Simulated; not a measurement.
# C2H8BFS: one molecule under many settings, part 2 of 2

Gaussian basis; the settings change from run to run.

### Step 7. RPBE/def2-TZVPD

This run has coordinates scaled by 0.92, D4 dispersion.

File in.yaml:

```yaml
crystal:
  periodic: [false, false, false]
  atoms:
    - {symbol: C, position_ang: [-1.451669, -0.284776, -0.279883]}
    - {symbol: B, position_ang: [-0.040298, -0.243279, -0.561008]}
    - {symbol: C, position_ang: [0.931087, -1.157362, -0.018783]}
    - {symbol: F, position_ang: [0.341900, 0.539282, -1.437544]}
    - {symbol: S, position_ang: [0.517325, 1.886962, 1.381734]}
    - {symbol: H, position_ang: [-1.646650, -0.510157, 0.679156]}
    - {symbol: H, position_ang: [-1.863283, -1.020727, -0.836465]}
    - {symbol: H, position_ang: [-1.924911, 0.566777, -0.524515]}
    - {symbol: H, position_ang: [0.761460, -1.366929, 0.948778]}
    - {symbol: H, position_ang: [1.876505, -0.836743, -0.129533]}
    - {symbol: H, position_ang: [0.855457, -2.032826, -0.517321]}
    - {symbol: H, position_ang: [1.629963, 1.876085, 0.847177]}
    - {symbol: H, position_ang: [0.031788, 2.551770, 0.461823]}
basis:
  gaussian: {orbitals: def2-TZVPD}
hamiltonian: {xc: {name: RPBE}, dispersion: d4}
```

Started as:

```
dft run in.yaml --threads 4 --pin off --events-out ev --progress --plain --max-ram 10444MiB
```

The program printed:

```text
Functional definition: RPBE
  name "RPBE"
  cite "Hammer, Hansen & Nørskov, Phys. Rev. B 59, 7413 (1999) doi:10.1103/PhysRevB.59.7413"
  cite "Perdew, Burke & Ernzerhof, Phys. Rev. Lett. 77, 3865 (1996) doi:10.1103/PhysRevLett.77.3865"
  parameter kappa = 0.804
  parameter beta = 0.06672455060314922
  exchange = rpbe_x(kappa = kappa, mu = beta*pi^2/3)
  correlation = pbe_c(beta = beta)
1411 factors; their error is unknown
mean field evaluation 1: about -16415.3339 eV, gradient 9.4e1 eV
mean field evaluation 2: about -16347.3359 eV, gradient 1.5e2 eV
mean field evaluation 4: about -16433.7574 eV, gradient 1.2e1 eV
mean field evaluation 8: about -16434.1288 eV, gradient 1.4e-1 eV
mean field evaluation 16: about -16434.0955 eV, gradient 3.3e-4 eV
mean field -16434.09550639 eV, -603.9418704298 hartree, gradient 6.8e-5 eV, S^2 0.000000; 0 other end points of the search recorded, 0 dependent functions left out
reference -16434.09557270 eV, -603.9418728667 hartree; 25, 25 occupied and 244, 244 virtual orbitals, 1411 factors
Total energy: -16434.99745322 eV, -603.9750163646 hartree
```

Run time: 2.3 s. Hardware: 4 threads of Arm Neoverse V2, shared host; peak memory 0.38 GiB.

### Step 8. HSE06/def2-mTZVP

Options: atoms shaken by 0.08 Å, a point charge of 2.00 e beside it, D3(BJ) dispersion, high accuracy.

File in.yaml:

```yaml
crystal:
  periodic: [false, false, false]
  atoms:
    - {symbol: C, position_ang: [-1.539517, -0.248764, -0.148499]}
    - {symbol: B, position_ang: [0.022408, -0.432517, -0.599571]}
    - {symbol: C, position_ang: [0.877945, -1.248815, -0.069933]}
    - {symbol: F, position_ang: [0.210185, 0.590007, -1.584980]}
    - {symbol: S, position_ang: [0.583578, 2.051858, 1.587757]}
    - {symbol: H, position_ang: [-1.740150, -0.562238, 0.559531]}
    - {symbol: H, position_ang: [-2.003586, -1.069510, -0.864496]}
    - {symbol: H, position_ang: [-2.054667, 0.585606, -0.605685]}
    - {symbol: H, position_ang: [0.759874, -1.302715, 0.999042]}
    - {symbol: H, position_ang: [2.118463, -0.813687, -0.075133]}
    - {symbol: H, position_ang: [0.782994, -2.049427, -0.497630]}
    - {symbol: H, position_ang: [1.756829, 2.082886, 1.008153]}
    - {symbol: H, position_ang: [0.051349, 2.702410, 0.416294]}
basis:
  gaussian: {orbitals: def2-mTZVP, point_charges: [{charge: 2.00, position_ang: [5.531, 0.011, -0.883]}]}
hamiltonian: {xc: {name: HSE06}, dispersion: d3bj}
accuracy: high
output: {forces: true}
```

Same command.

The program printed (excerpt; [...] marks lines left out):

```text
Functional definition: HSE06
  name "HSE06"
  cite "Heyd, Scuseria & Ernzerhof, J. Chem. Phys. 118, 8207 (2003) doi:10.1063/1.1564060"
  cite "Krukau, Vydrov, Izmaylov & Scuseria, J. Chem. Phys. 125, 224106 (2006) doi:10.1063/1.2404663"
  cite "Heyd & Scuseria, J. Chem. Phys. 120, 7274 (2004) doi:10.1063/1.1668634"
  cite "Ernzerhof & Perdew, J. Chem. Phys. 109, 3313 (1998) doi:10.1063/1.476928"
  cite "Perdew, Burke & Ernzerhof, Phys. Rev. Lett. 77, 3865 (1996) doi:10.1103/PhysRevLett.77.3865"
  parent pbe
[...]
  # The whole range is PBE's own exchange, as in plane waves. The composition of these papers is wPBEh.
[...]
2601 factors; integrals over basis functions are off by at most 1.2e-8 eV
131 factors; integrals over basis functions are off by at most 1.7e-9 eV
[...]
Atom 3 at     0.210185     0.590007    -1.584980 Å, force     1.146224    -2.016302     0.988797 eV/Å
Atom 4 at     0.583578     2.051858     1.587757 Å, force    -1.728554     0.898370    -1.214642 eV/Å
Atom 5 at    -1.740150    -0.562238     0.559531 Å, force    -6.391200    -8.503828    22.088412 eV/Å
Atom 6 at    -2.003586    -1.069510    -0.864496 Å, force     0.617132     0.949763     0.886813 eV/Å
Atom 7 at    -2.054667     0.585606    -0.605685 Å, force     0.230255     0.601129     0.700796 eV/Å
Atom 8 at     0.759874    -1.302715     0.999042 Å, force    -0.352538    -0.503309     0.365761 eV/Å
Atom 9 at     2.118463    -0.813687    -0.075133 Å, force    -2.774996    -1.295335    -0.635953 eV/Å
Atom 10 at     0.782994    -2.049427    -0.497630 Å, force    -0.305213    -9.653430    -4.282282 eV/Å
Atom 11 at     1.756829     2.082886     1.008153 Å, force     1.312155     0.013491    -0.385208 eV/Å
Atom 12 at     0.051349     2.702410     0.416294 Å, force     0.428226    -0.875989     1.636392 eV/Å
Dipole moment:    -0.520592    -0.272300     0.150584 e Å
```

Wall time 5.5 s (4 threads of Arm Neoverse V2, shared host); peak memory 0.56 GiB.

Largest force 25.555 eV/Å, dipole 2.91 D.

### Step 9. LC-wPBE/STO-3G

Options: multiplicity 3, atoms shaken by 0.03 Å.

File in.yaml:

```yaml
crystal:
  periodic: [false, false, false]
  atoms:
    - {symbol: C, position_ang: [-1.541046, -0.317454, -0.285216]}
    - {symbol: B, position_ang: [-0.038440, -0.304856, -0.612774]}
    - {symbol: C, position_ang: [1.030353, -1.192536, -0.043356]}
    - {symbol: F, position_ang: [0.397743, 0.593018, -1.552709]}
    - {symbol: S, position_ang: [0.573014, 2.090393, 1.488411]}
    - {symbol: H, position_ang: [-1.781955, -0.588175, 0.715237]}
    - {symbol: H, position_ang: [-2.006526, -1.090810, -0.947583]}
    - {symbol: H, position_ang: [-2.073084, 0.642919, -0.559159]}
    - {symbol: H, position_ang: [0.844259, -1.478992, 1.043593]}
    - {symbol: H, position_ang: [2.035188, -0.901116, -0.133941]}
    - {symbol: H, position_ang: [0.902370, -2.191231, -0.556063]}
    - {symbol: H, position_ang: [1.699822, 2.004726, 0.944860]}
    - {symbol: H, position_ang: [0.041968, 2.771161, 0.507402]}
basis:
  gaussian: {orbitals: STO-3G}
magnetization: {spin_polarized: true, initial_magnetization: 2}
hamiltonian: {xc: {name: LC-wPBE}}
output: {forces: true}
```

The command is unchanged.

The program printed (excerpt; [...] marks lines left out):

```text
Functional definition: LC-wPBE
  name "LC-wPBE"
  cite "Vydrov & Scuseria, J. Chem. Phys. 125, 234109 (2006) doi:10.1063/1.2409292"
  cite "Heyd & Scuseria, J. Chem. Phys. 120, 7274 (2004) doi:10.1063/1.1668634"
  cite "Ernzerhof & Perdew, J. Chem. Phys. 109, 3313 (1998) doi:10.1063/1.476928"
  cite "Perdew, Burke & Ernzerhof, Phys. Rev. Lett. 77, 3865 (1996) doi:10.1103/PhysRevLett.77.3865"
  parent pbe
[...]
480 factors; integrals over basis functions are off by at most 1.0e-4 eV
232 factors; integrals over basis functions are off by at most 3.5e-6 eV
[...]
mean field -16227.03665151 eV, -596.3325978624 hartree, gradient 4.0e-5 eV, S^2 2.001728; 2 other end points of the search recorded, 0 dependent functions left out
[...]
reference -16227.03665151 eV, -596.3325978626 hartree; 26, 24 occupied and 11, 13 virtual orbitals, 480 factors
[...]
Atom 3 at     0.397743     0.593018    -1.552709 Å, force     0.386229     1.035048    -0.981067 eV/Å
Atom 4 at     0.573014     2.090393     1.488411 Å, force    -3.015778    -0.386035     3.177330 eV/Å
Atom 5 at    -1.781955    -0.588175     0.715237 Å, force    -0.066391    -0.193574     1.517017 eV/Å
Atom 6 at    -2.006526    -1.090810    -0.947583 Å, force    -0.206382     0.306079     0.528486 eV/Å
Atom 7 at    -2.073084     0.642919    -0.559159 Å, force     0.835014    -0.871904     0.540871 eV/Å
Atom 8 at     0.844259    -1.478992     1.043593 Å, force     0.207610     0.893887    -1.243008 eV/Å
Atom 9 at     2.035188    -0.901116    -0.133941 Å, force     1.976750     0.959714    -0.371165 eV/Å
Atom 10 at     0.902370    -2.191231    -0.556063 Å, force     0.771301     0.543565     0.350273 eV/Å
Atom 11 at     1.699822     2.004726     0.944860 Å, force     3.413751    -0.142892    -1.879748 eV/Å
Atom 12 at     0.041968     2.771161     0.507402 Å, force    -0.353175     0.710547    -1.147371 eV/Å
Dipole moment:     0.125134     0.166589    -0.289615 e Å
```

Run time: 1.1 s. Hardware: 4 threads of Arm Neoverse V2, shared host.

Largest force 5.875 eV/Å, dipole 1.71 D, ⟨S²⟩ 2.002.

### Step 10. wB97/aug-pcseg-2

File in.yaml:

```yaml
crystal:
  periodic: [false, false, false]
  atoms:
    - {symbol: C, position_ang: [-1.577901, -0.309540, -0.304221]}
    - {symbol: B, position_ang: [-0.043802, -0.264433, -0.609791]}
    - {symbol: C, position_ang: [1.012051, -1.258002, -0.020417]}
    - {symbol: F, position_ang: [0.371630, 0.586176, -1.562548]}
    - {symbol: S, position_ang: [0.562310, 2.051046, 1.501885]}
    - {symbol: H, position_ang: [-1.789837, -0.554519, 0.738213]}
    - {symbol: H, position_ang: [-2.025308, -1.109486, -0.909201]}
    - {symbol: H, position_ang: [-2.092295, 0.616062, -0.570125]}
    - {symbol: H, position_ang: [0.827674, -1.485792, 1.031281]}
    - {symbol: H, position_ang: [2.039680, -0.909503, -0.140796]}
    - {symbol: H, position_ang: [0.929845, -2.209593, -0.562305]}
    - {symbol: H, position_ang: [1.771699, 2.039223, 0.920845]}
    - {symbol: H, position_ang: [0.034552, 2.773663, 0.501981]}
basis:
  gaussian: {orbitals: aug-pcseg-2}
hamiltonian: {xc: {name: wB97}}
```

The command is unchanged.

The program printed (excerpt; [...] marks lines left out):

```text
Functional definition: wB97
  name "wB97"
  cite "Chai & Head-Gordon, J. Chem. Phys. 128, 084106 (2008) doi:10.1063/1.2834918"
  cite "Becke, J. Chem. Phys. 107, 8554 (1997) doi:10.1063/1.475007"
[...]
  # The coefficients of nought are those of the uniform gas.
[...]
      + integral(e_c_pw_opposite_spin*poly(b97_u_opposite, 1, cos1, cos2, cos3, cos4))
1621 factors; their error is unknown
962 factors; integrals over basis functions are off by at most 4.0e-5 eV
[...]
mean field -16437.06468024 eV, -604.0509855562 hartree, gradient 1.0e-5 eV, S^2 0.000000; 0 other end points of the search recorded, 0 dependent functions left out
reference -16437.06465955 eV, -604.0509847960 hartree; 25, 25 occupied and 393, 393 virtual orbitals, 1621 factors
Total energy: -16437.06465955 eV, -604.0509847960 hartree
```

Run time: 14 s. Hardware: 4 threads of Arm Neoverse V2, shared host; peak memory 1.7 GiB.

### Step 11. The runs in one table

```csv
level,charge,multiplicity,geometry,functions,energy (eV),time
RPA/def2-TZVPP,0,1,relaxed,278,-16426.900,4.8 s
r2SCANh/6-31G*,-1,2,shaken,95,-16426.797,7 s
LC-wPBE/def2-mTZVP,0,1,relaxed,122,-16430.809,1.8 s
PBE/STO-3G,1,2,shaken,37,-16222.009,1.2 s
PBE0/def2-SVPD,0,1,shaken,174,-16412.187,2.3 s
RPBE/def2-TZVPD,0,1,scaled,269,-16434.997,2.3 s
HSE06/def2-mTZVP,0,1,"shaken, point charge",122,-16420.487,5.5 s
LC-wPBE/STO-3G,0,3,shaken,37,-16227.037,1.1 s
wB97/aug-pcseg-2,0,1,relaxed,418,-16437.065,14 s
```

### Step 12. What came out

This closing draws on all 2 parts.

| quantity | value |
| --- | --- |
| runs | 9 |
| quickest | LC-wPBE/STO-3G, 1.1 s |
| slowest | wB97/aug-pcseg-2, 14 s |
| spread of total energies, same state and geometry | 10.2 eV |

What this shows: wB97/aug-pcseg-2 took 12 times as long as LC-wPBE/STO-3G. The jobs differ in tasks and options as well as level. The totals spread over 10 eV; they can't be compared across methods or bases.
